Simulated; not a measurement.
**TlBi3 (Pm-3m): test of the smearing width**

How much does the smearing width move the energy of TlBi3 (Pm-3m)? The task is a test of the smearing width, for TlBi3 (Pm-3m).

All numbers are computed with an electronic-structure code through its Python package. Level of theory: DFT LDA, plane waves, PAW.

## 1. The structure

It takes space group Pm-3m (No. 221, cubic). Conventional cell: a = 5.035 Å, b = 5.035 Å, c = 5.035 Å, α = 90.00°, β = 90.00°, γ = 90.00°. Tl (site symmetry m-3m) is surrounded by 12 Bi at 3.56 Å. Bi (site symmetry 4/mmm) has 4 Tl at 3.56 Å and 8 Bi at 3.56 Å as nearest neighbours.

tlbi3.cif, read by the script:

```cif
data_TlBi3
_cell_length_a 5.035145
_cell_length_b 5.035145
_cell_length_c 5.035145
_cell_angle_alpha 90.00000
_cell_angle_beta 90.00000
_cell_angle_gamma 90.00000
_symmetry_space_group_name_H-M 'P 1'
_symmetry_Int_Tables_number 1
loop_
_symmetry_equiv_pos_as_xyz
'x, y, z'
loop_
_atom_site_label
_atom_site_type_symbol
_atom_site_fract_x
_atom_site_fract_y
_atom_site_fract_z
Tl1 Tl    0.000000    0.000000    0.000000
Bi2 Bi    0.000000    0.500000    0.500000
Bi3 Bi    0.500000    0.000000    0.500000
Bi4 Bi    0.500000    0.500000    0.000000
```

## 2. The code

tlbi3.py

```python
import csv
import warnings

import dft
from ase.io import read

warnings.simplefilter("ignore", dft.DeckWarning)

atoms = read("tlbi3.cif")
crystal = dft.Crystal.from_ase(atoms)

base = (
    crystal.calculation()
    .scf(tolerance=1e-08)
    .functional("lda")
    .kpoints(5)
    .forces()
    .stress()
)

rows = []
for value in [0.3, 0.2, 0.1, 0.05]:
    r = base.occupations("fermi_dirac", width=value).run().report
    rows.append((value, r["free_energy_ev"] / len(r["lattice"]["sites"]), r["n_iterations"], sum(r["stress_gpa"][i][i] for i in range(3)) / 3, max(abs(f) for row in r["forces_ev_ang"] for f in row), r["n_kpoints"]))

with open("smear.csv", "w", newline="") as handle:
    writer = csv.writer(handle)
    writer.writerow(["width (eV)", "F/atom (eV)", "iterations", "P (GPa)", "max component (eV/A)", "k-points"])
    writer.writerows([round(v, 5) if isinstance(v, float) else v for v in row] for row in rows)

for row in rows[:-1]:
    shift = 1000 * (row[1] - rows[-1][1])
    print(f"{row[0]}: {shift:+.2f} meV/atom" + ("  (within 1 meV)" if abs(shift) < 1 else ""))
```

## 3. What the engine is handed

The package turns the script's settings into the engine's input (first run):

```yaml
crystal:
  lattice:
    - [5.035145, 0.0, 0.0]
    - [0.0, 5.035145, 0.0]
    - [0.0, 0.0, 5.035145]
  atoms:
    - { symbol: Tl, position: [0.0, 0.0, 0.0] }
    - { symbol: Bi, position: [0.0, 0.5, 0.5] }
    - { symbol: Bi, position: [0.5, 0.0, 0.5] }
    - { symbol: Bi, position: [0.5, 0.5, 0.0] }
kpoints:
  mp_grid:
    grid: [5, 5, 5]
hamiltonian:
  xc: lda
scf:
  convergence:
    dr2_threshold: 1.0e-08
  occupations:
    method: fermi_dirac
    width: 0.3
output:
  forces: true
  stress: true
```

## 4. Running it

Launch:

```bash
$ python tlbi3.py
```

The program printed:

```text
0.3: -93.18 meV/atom
0.2: -43.52 meV/atom
0.1: -11.56 meV/atom
```

Run time: 14 s. Hardware: 1 thread of Arm Neoverse V1, shared host; peak memory 0.48 GiB.

File smear.csv afterwards:

```csv
width (eV),F/atom (eV),iterations,P (GPa),max component (eV/A),k-points
0.3,-11851.03813,7,-3.46666,0.0,10
0.2,-11850.98846,7,-3.6465,0.0,10
0.1,-11850.9565,7,-3.75329,0.0,10
0.05,-11850.94494,7,-3.80914,0.0,10
```

## 5. What changed from run to run

The engine's inputs for the other runs:

Run 2, against run 1:

```diff
@@ -21 +21 @@
-    width: 0.3
+    width: 0.2
```

Run 3, against run 1:

```diff
@@ -21 +21 @@
-    width: 0.3
+    width: 0.1
```

Run 4, against run 1:

```diff
@@ -21 +21 @@
-    width: 0.3
+    width: 0.05
```

Lines on the test bed's own set-up are left out of the output.

## 6. Run by run

From the records of these 4 runs:

| run | width (eV) | energy from run 4 (meV/atom) | the same at zero width (meV/atom) | pressure (GPa) | SCF cycles | CPU time (s) |
| --- | --- | --- | --- | --- | --- | --- |
| 1 | 0.3 | -93.18 | -8.62 | -3.47 | 7 | 3.3 |
| 2 | 0.2 | -43.52 | -8.78 | -3.65 | 7 | 3 |
| 3 | 0.1 | -11.56 | -4.03 | -3.75 | 7 | 2.9 |
| 4 | 0.05 | 0.00 | 0.00 | -3.81 | 7 | 2.9 |

Energies are free energies F = E - TS of the smeared occupations. 

## 7. Outcome

```
                              quantity            value
                         runs compared                4
       last run but one, from the last  -11.56 meV/atom
within 5 meV/atom of the last run from   no earlier run
```

**Reading.** Going from 0.05 to 0.3 eV changes F by -93.2 meV an atom. With this scheme F falls roughly as the square of the width; the report's estimate for zero width (energy_sigma0_ev) moves by only -8.6 meV. The pressure moves from -3.81 to -3.47 GPa. The mesh is modest for a metal, so energies can be off by several to tens of meV an atom and pressures by half a GPa or more; differences at equal mesh fare better. The smearing is wide enough that free energy and stress hold a thermal part of the electrons. The program warned that this SCF threshold is loose for forces or stresses. Forces vanish by symmetry here and test nothing. The narrowest width needs the finest mesh, so the last row is no converged reference. Pressure is positive in compression. Spin-orbit coupling, which matters for elements this heavy, is left out. The structure comes from a database of computed cells and needn't be a stable or known phase.
